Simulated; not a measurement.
# CH3O3Re: single points with varied inputs

How do the results and run time of CH3O3Re respond when the settings are drawn wide?

Program: an electronic-structure code, Gaussian basis. Level of theory: the settings change from run to run. These are calculated values, not measurements.

### Step 1. The molecule

The structure was relaxed beforehand with PBE0-D4 in a triple-zeta def2 set. Re takes a core potential in def2 sets; no spin-orbit term is included.

SMILES `[CH3][Re](=[O])(=[O])=[O]`, 8 atoms, charge 0, spin multiplicity 1.

Atoms are counted from 1 here; the program's logs count them from 0.

Bond lengths: C1–Re2 2.074 Å, C1–H6 1.092 Å, C1–H7 1.092 Å, C1–H8 1.092 Å, Re2–O3 1.695 Å, Re2–O4 1.695 Å, Re2–O5 1.695 Å. Angles: Re2–C1–H6 109.1°, Re2–C1–H7 109.1°, Re2–C1–H8 109.1°, H6–C1–H7 109.9°, H6–C1–H8 109.9°, H7–C1–H8 109.9°, C1–Re2–O3 105.9°, C1–Re2–O4 105.9°, C1–Re2–O5 105.9°, O3–Re2–O4 112.8°, O3–Re2–O5 112.8°, O4–Re2–O5 112.8°.

### Step 2. wB97X-V/def2-SVP

in.yaml reads:

```yaml
crystal:
  periodic: [false, false, false]
  atoms:
    - {symbol: C, position_ang: [-0.854917, -0.091610, 0.649838]}
    - {symbol: Re, position_ang: [0.790258, 0.084686, -0.600693]}
    - {symbol: O, position_ang: [1.995684, -0.897311, 0.075540]}
    - {symbol: O, position_ang: [0.277839, -0.459021, -2.122689]}
    - {symbol: O, position_ang: [1.203835, 1.728947, -0.596048]}
    - {symbol: H, position_ang: [-1.165746, -1.137524, 0.684431]}
    - {symbol: H, position_ang: [-0.579878, 0.247363, 1.650437]}
    - {symbol: H, position_ang: [-1.667075, 0.524460, 0.259194]}
basis:
  gaussian: {orbitals: def2-SVP}
hamiltonian: {xc: {name: wB97X-V}}
```

Started as:

```sh
> dft run in.yaml --threads 4 --pin off --events-out ev --progress --plain --max-ram 10444MiB
```

Output:

```text
Functional definition: wB97X-V
  name "wB97X-V"
  cite "Mardirossian & Head-Gordon, Phys. Chem. Chem. Phys. 16, 9904 (2014) doi:10.1039/C3CP54374A"
  cite "Becke, J. Chem. Phys. 107, 8554 (1997) doi:10.1063/1.475007"
  cite "Vydrov & Van Voorhis, J. Chem. Phys. 133, 244103 (2010) doi:10.1063/1.3521275"
  parameter omega = 0.3/bohr
  parameter cx = 0.167
  parameter cx1 = 0.603
  parameter cx2 = 1.194
  parameter css0 = 0.556
  parameter css1 = -0.257
  parameter cos0 = 1.219
  parameter cos1 = -1.850
  parameter b = 6.0
  parameter c = 0.01
  exchange = spin_sum(e_x_unif_sr(omega)*poly(b97_u_x, 1 - cx, cx1, cx2)) + cx*exact_x_sr(omega) + exact_x_lr(omega)
  correlation = spin_sum(e_c_pw_same_spin*poly(b97_u_same, css0, css1))
      + integral(e_c_pw_opposite_spin*poly(b97_u_opposite, cos0, cos1)) + vv10(b, c)
1082 factors; their error is unknown
231 factors; integrals over basis functions are off by at most 3.6e-5 eV
mean field evaluation 1: about -9332.9704 eV, gradient 9.7e1 eV
mean field evaluation 2: about -9276.7145 eV, gradient 2.1e2 eV
mean field evaluation 4: about -9350.2920 eV, gradient 4.5e0 eV
mean field evaluation 8: about -9350.3709 eV, gradient 1.6e-1 eV
mean field evaluation 16: about -9350.3710 eV, gradient 3.8e-4 eV
mean field -9350.37097113 eV, -343.6197952801 hartree, gradient 8.7e-5 eV, S^2 0.000000; 0 other end points of the search recorded, 0 dependent functions left out
reference -9350.37096839 eV, -343.6197951792 hartree; 24, 24 occupied and 79, 79 virtual orbitals, 1082 factors
Total energy: -9350.37096839 eV, -343.6197951792 hartree
```

Wall time 3.7 s (4 threads of Arm Neoverse V1, shared host); peak memory 0.3 GiB.

### Step 3. B2GP-PLYP/def2-mTZVPP

This run has a point charge of 1.00 e beside it.

in.yaml, as its differences from that of step 2:

```diff
@@ -12,3 +12,4 @@
 basis:
-  gaussian: {orbitals: def2-SVP}
-hamiltonian: {xc: {name: wB97X-V}}
+  gaussian: {orbitals: def2-mTZVPP, point_charges: [{charge: 1.00, position_ang: [6.492, 0.247, -0.013]}]}
+hamiltonian: {xc: {name: B2GP-PLYP}}
+output: {forces: true}
```

Same command.

Output (excerpt; [...] marks lines left out):

```text
Functional definition: B2GP-PLYP
  name "B2GP-PLYP"
  cite "Karton, Tarnopolsky, Lamère, Schatz & Martin, J. Phys. Chem. A 112, 12868 (2008) doi:10.1021/jp801805p"
  cite "Becke, Phys. Rev. A 38, 3098 (1988) doi:10.1103/PhysRevA.38.3098"
  cite "Lee, Yang & Parr, Phys. Rev. B 37, 785 (1988) doi:10.1103/PhysRevB.37.785"
[...]
1378 factors; integrals over basis functions are off by at most 4.5e-4 eV
[...]
mean field -9334.77806805 eV, -343.0467666609 hartree, gradient 1.9e-6 eV, S^2 0.000000; 0 other end points of the search recorded, 0 dependent functions left out
4 core orbitals not correlated: weight in the atoms' cores, before any rotation towards them, 1.000 or more for the frozen orbitals, at most 0.000 for the correlated occupied ones
reference -9334.77817950 eV, -343.0467707568 hartree; 20, 20 occupied and 118, 118 virtual orbitals, 1378 factors
second order -40.97576551 eV of doubles, -0.00000000 eV of singles
[...]
Total energy: -9349.52945509 eV, -343.5888701357 hartree
Atom 0 at    -0.854917    -0.091610     0.649838 Å, force    -0.381729    -0.039675     0.289960 eV/Å
Atom 1 at     0.790258     0.084686    -0.600693 Å, force    -1.804850    -0.074085     0.675394 eV/Å
Atom 2 at     1.995684    -0.897311     0.075540 Å, force     2.043735    -1.380145     0.910687 eV/Å
Atom 3 at     0.277839    -0.459021    -2.122689 Å, force    -0.469458    -0.598282    -1.802519 eV/Å
Atom 4 at     1.203835     1.728947    -0.596048 Å, force     0.704101     2.108130    -0.065813 eV/Å
Atom 5 at    -1.165746    -1.137524     0.684431 Å, force    -0.001358     0.100372     0.008784 eV/Å
Atom 6 at    -0.579878     0.247363     1.650437 Å, force    -0.062665    -0.030650    -0.077495 eV/Å
Atom 7 at    -1.667075     0.524460     0.259194 Å, force     0.051953    -0.065868     0.058402 eV/Å
Dipole moment:    -0.676884    -0.041937     0.309011 e Å
```

Run time: 7.5 s. Hardware: 4 threads of Arm Neoverse V1, shared host; peak memory 0.52 GiB.

Largest force 2.629 eV/Å, dipole 3.58 D.

### Step 4. BHLYP/def2-SVPD

Options: atoms shaken by 0.15 Å, D3(BJ) with three-body dispersion.

in.yaml reads:

```yaml
crystal:
  periodic: [false, false, false]
  atoms:
    - {symbol: C, position_ang: [-0.960127, -0.226648, 0.628750]}
    - {symbol: Re, position_ang: [0.785582, 0.034000, -0.455243]}
    - {symbol: O, position_ang: [2.028682, -0.731296, 0.293784]}
    - {symbol: O, position_ang: [0.468249, -0.552986, -2.142541]}
    - {symbol: O, position_ang: [1.349162, 1.707942, -0.466595]}
    - {symbol: H, position_ang: [-1.128569, -1.289546, 0.915087]}
    - {symbol: H, position_ang: [-0.693918, 0.144088, 1.588196]}
    - {symbol: H, position_ang: [-1.681440, 0.778952, 0.354505]}
basis:
  gaussian: {orbitals: def2-SVPD}
hamiltonian: {xc: {name: BHLYP}, dispersion: d3bjatm}
output: {forces: true}
```

Launched as before.

Output (excerpt; [...] marks lines left out):

```text
Functional definition: BHLYP
  name "BHLYP"
  cite "Becke, J. Chem. Phys. 98, 1372 (1993) doi:10.1063/1.464304"
  cite "Becke, Phys. Rev. A 38, 3098 (1988) doi:10.1103/PhysRevA.38.3098"
  cite "Lee, Yang & Parr, Phys. Rev. B 37, 785 (1988) doi:10.1103/PhysRevB.37.785"
[...]
1421 factors; integrals over basis functions are off by at most 1.1e-3 eV
[...]
mean field -9343.83947376 eV, -343.3797671788 hartree, gradient 4.0e-5 eV, S^2 0.000000; 0 other end points of the search recorded, 0 dependent functions left out
[...]
reference -9343.83967249 eV, -343.3797744820 hartree; 24, 24 occupied and 124, 124 virtual orbitals, 1421 factors
Total energy: -9344.12765775 eV, -343.3903577451 hartree
Atom 0 at    -0.960127    -0.226648     0.628750 Å, force    -0.575625     2.935131     0.000510 eV/Å
Atom 1 at     0.785582     0.034000    -0.455243 Å, force     0.214519     3.805030    -6.951402 eV/Å
Atom 2 at     2.028682    -0.731296     0.293784 Å, force     1.087233    -2.064118     1.126028 eV/Å
Atom 3 at     0.468249    -0.552986    -2.142541 Å, force     0.880739     1.516932     5.379042 eV/Å
Atom 4 at     1.349162     1.707942    -0.466595 Å, force    -2.368842    -3.548476     0.126881 eV/Å
Atom 5 at    -1.128569    -1.289546     0.915087 Å, force    -1.149071     0.681506    -1.204465 eV/Å
Atom 6 at    -0.693918     0.144088     1.588196 Å, force     0.786458     0.558042     1.380864 eV/Å
Atom 7 at    -1.681440     0.778952     0.354505 Å, force     1.124590    -3.884046     0.142541 eV/Å
Dipole moment:    -0.626301    -0.149199     0.675572 e Å
```

It took 2.9 s on 4 threads of Arm Neoverse V1, shared host; peak memory 0.37 GiB.

Largest force 7.928 eV/Å, dipole 4.48 D.

### Step 5. HF/ANO-RCC-VTZP

This run has atoms shaken by 0.03 Å.

in.yaml reads:

```yaml
crystal:
  periodic: [false, false, false]
  atoms:
    - {symbol: C, position_ang: [-0.855980, -0.090019, 0.634726]}
    - {symbol: Re, position_ang: [0.782446, 0.126514, -0.591284]}
    - {symbol: O, position_ang: [1.990010, -0.878533, 0.059236]}
    - {symbol: O, position_ang: [0.270205, -0.480271, -2.083166]}
    - {symbol: O, position_ang: [1.238295, 1.770480, -0.542592]}
    - {symbol: H, position_ang: [-1.184973, -1.128904, 0.734326]}
    - {symbol: H, position_ang: [-0.562153, 0.311861, 1.611683]}
    - {symbol: H, position_ang: [-1.646557, 0.532963, 0.235271]}
basis:
  gaussian: {orbitals: ANO-RCC-VTZP}
hamiltonian: {xc: {name: HF}}
output: {forces: true}
```

Launched as before.

Output (excerpt; [...] marks lines left out):

```text
Functional definition: HF
  name "HF"
  cite "Fock, Z. Phys. 61, 126 (1930) doi:10.1007/BF01340294"
  parent pbe
[...]
1911 factors; integrals over basis functions are off by at most 1.1e-3 eV
[...]
mean field -461360.66959716 eV, -16954.6918862018 hartree, gradient 2.4e-5 eV, S^2 0.000000; 0 other end points of the search recorded, 0 dependent functions left out
[...]
reference -461360.66959716 eV, -16954.6918862018 hartree; 54, 54 occupied and 212, 212 virtual orbitals, 1911 factors
Total energy: -461360.66959716 eV, -16954.6918862018 hartree
Relativity: scalar
Atom 0 at    -0.855980    -0.090019     0.634726 Å, force    -0.319230     0.155039     0.958686 eV/Å
Atom 1 at     0.782446     0.126514    -0.591284 Å, force     3.561896    -0.528670    -1.450854 eV/Å
Atom 2 at     1.990010    -0.878533     0.059236 Å, force    -2.433103     1.874491    -0.887404 eV/Å
Atom 3 at     0.270205    -0.480271    -2.083166 Å, force     0.515205     1.310855     2.073245 eV/Å
Atom 4 at     1.238295     1.770480    -0.542592 Å, force    -1.281225    -2.906997    -0.196966 eV/Å
Atom 5 at    -1.184973    -1.128904     0.734326 Å, force     0.251902     0.480242    -0.170668 eV/Å
Atom 6 at    -0.562153     0.311861     1.611683 Å, force    -0.212662    -0.273759    -0.315165 eV/Å
Atom 7 at    -1.646557     0.532963     0.235271 Å, force    -0.082783    -0.111202    -0.010875 eV/Å
Dipole moment:    -0.641664    -0.054465     0.443657 e Å
```

Run time: 32 s. Hardware: 4 threads of Arm Neoverse V1, shared host; peak memory 1.3 GiB.

Largest force 3.882 eV/Å, dipole 3.76 D.

### Step 6. wB97/x2c-TZVPPall

Set apart from the defaults: atoms shaken by 0.15 Å, a point charge of 2.00 e beside it.

in.yaml reads:

```yaml
crystal:
  periodic: [false, false, false]
  atoms:
    - {symbol: C, position_ang: [-1.133292, 0.058633, 0.497513]}
    - {symbol: Re, position_ang: [0.628673, 0.166701, -0.736023]}
    - {symbol: O, position_ang: [2.087292, -0.880659, 0.279233]}
    - {symbol: O, position_ang: [0.390377, -0.337039, -2.207742]}
    - {symbol: O, position_ang: [1.036411, 1.622297, -0.868062]}
    - {symbol: H, position_ang: [-1.120555, -1.146714, 0.672213]}
    - {symbol: H, position_ang: [-0.634059, 0.385127, 1.764949]}
    - {symbol: H, position_ang: [-1.695800, 0.456641, 0.365153]}
basis:
  gaussian: {orbitals: x2c-TZVPPall, point_charges: [{charge: 2.00, position_ang: [5.836, -0.955, -0.422]}]}
hamiltonian: {xc: {name: wB97}}
```

Launched as before.

Output (excerpt; [...] marks lines left out):

```text
Functional definition: wB97
  name "wB97"
  cite "Chai & Head-Gordon, J. Chem. Phys. 128, 084106 (2008) doi:10.1063/1.2834918"
  cite "Becke, J. Chem. Phys. 107, 8554 (1997) doi:10.1063/1.475007"
[...]
  # The coefficients of nought are those of the uniform gas.
[...]
      + integral(e_c_pw_opposite_spin*poly(b97_u_opposite, 1, cos1, cos2, cos3, cos4))
1625 factors; their error is unknown
353 factors; integrals over basis functions are off by at most 2.3e-5 eV
[...]
mean field -461598.50159835 eV, -16963.4320510374 hartree, gradient 4.4e-5 eV, S^2 0.000000; 0 other end points of the search recorded, 0 dependent functions left out
reference -461598.50158401 eV, -16963.4320505102 hartree; 54, 54 occupied and 209, 209 virtual orbitals, 1625 factors
Total energy: -461598.50158401 eV, -16963.4320505102 hartree
Relativity: scalar
```

Run time: 12 s. Hardware: 4 threads of Arm Neoverse V1, shared host; peak memory 0.7 GiB.

(Part 1 of 2 ends here.)
